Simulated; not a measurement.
# Ionisation of Ti⁺: one atom, several choices of exchange strength α

Aim: the ionisation energy of Ti⁺ ([Ar] 3d2 4s1) to Ti²⁺ ([Ar] 3d2) for each choice of exchange strength α, and which comes nearest the tabulated value.

Method: non-relativistic Kohn-Sham, spin-polarised, spherical densities, point nucleus; open shells are filled with parallel spins first. Code: a radial shooting solver on a logarithmic mesh, Libxc functionals.

## 1. The atom as given

- element: titanium (Z = 22)
- charge: +1
- electrons: 21
- configuration: [Ar] 3d2 4s1
- ion: Ti²⁺, [Ar] 3d2
- choices: α = 0.621; α = 0.667; α = 0.955; α = 0.985; α = 1.012

Outer shells as boxes (Hund's rule):

Ti⁺
```
[Ar] core
3d [↑ ][↑ ][  ][  ][  ]
4s [↑ ]
```

Ti²⁺
```
[Ar] core
3d [↑ ][↑ ][  ][  ][  ]
```

## 2. α = 0.621: Ti⁺

Settings of this run:

```text
Z 22
configuration [Ar] 3d2 4s1
relativity non-relativistic
functional xalpha 0.621
spin polarised
nucleus point
```

## 3. α = 0.621: Ti²⁺

Settings of this run:

```text
Z 22
configuration [Ar] 3d2
relativity non-relativistic
functional xalpha 0.621
spin polarised
nucleus point
```

## 4. α = 0.667: Ti⁺

Settings of this run:

```text
Z 22
configuration [Ar] 3d2 4s1
relativity non-relativistic
functional xalpha 0.667
spin polarised
nucleus point
```

## 5. α = 0.667: Ti²⁺

Settings of this run:

```text
Z 22
configuration [Ar] 3d2
relativity non-relativistic
functional xalpha 0.667
spin polarised
nucleus point
```

## 6. α = 0.955: Ti⁺

Settings of this run:

```text
Z 22
configuration [Ar] 3d2 4s1
relativity non-relativistic
functional xalpha 0.955
spin polarised
nucleus point
```

## 7. α = 0.955: Ti²⁺

Settings of this run:

```text
Z 22
configuration [Ar] 3d2
relativity non-relativistic
functional xalpha 0.955
spin polarised
nucleus point
```

## 8. α = 0.985: Ti⁺

Settings of this run:

```text
Z 22
configuration [Ar] 3d2 4s1
relativity non-relativistic
functional xalpha 0.985
spin polarised
nucleus point
```

## 9. α = 0.985: Ti²⁺

Settings of this run:

```text
Z 22
configuration [Ar] 3d2
relativity non-relativistic
functional xalpha 0.985
spin polarised
nucleus point
```

## 10. α = 1.012: Ti⁺

Settings of this run:

```text
Z 22
configuration [Ar] 3d2 4s1
relativity non-relativistic
functional xalpha 1.012
spin polarised
nucleus point
```

## 11. α = 1.012: Ti²⁺

Settings of this run:

```text
Z 22
configuration [Ar] 3d2
relativity non-relativistic
functional xalpha 1.012
spin polarised
nucleus point
```

**Question.** What will these runs give? Wanted: for each run, exchange strength α; E(Ti⁺); Δ-SCF; −ε(HOMO); <r> HOMO; error.

As calculated:

```
exchange strength α  E(Ti⁺) (hartree)  Δ-SCF (eV)  −ε(HOMO) (eV)  <r> HOMO (bohr)  error (eV)
          α = 0.621        -842.73067      13.270         10.163            3.203       -0.31
          α = 0.667        -845.34488      13.585         10.492            3.169       +0.01
          α = 0.955        -861.87842      15.631         12.669            2.966       +2.06
          α = 0.985        -863.61707      15.852         12.907            2.946       +2.28
          α = 1.012        -865.18449      16.051         13.124            2.929       +2.48
```

In words: The NIST Atomic Spectra Database lists 13.576 eV (measured). Nearest is α = 0.667 (+0.01 eV off), farthest α = 1.012 (+2.48 eV). The ionisation energies span 2.78 eV, the total energies of Ti⁺ 611 eV: most of the change in the total cancels in the difference. α = 2/3 is LDA exchange; there is no correlation term. The tabulated value is met near α = 0.67. Open shells are spherical and high-spin; term and fine-structure splittings are not resolved.

**Sources of the measured values.**

NIST Atomic Spectra Database reports: ionisation energy of Ti⁺ 13.5755 ± 0.0025 eV.

Timing: 10 timed runs behind this took 0.13 to 0.16 s of wall time each (median 0.15 s), on one thread (processor not recorded).
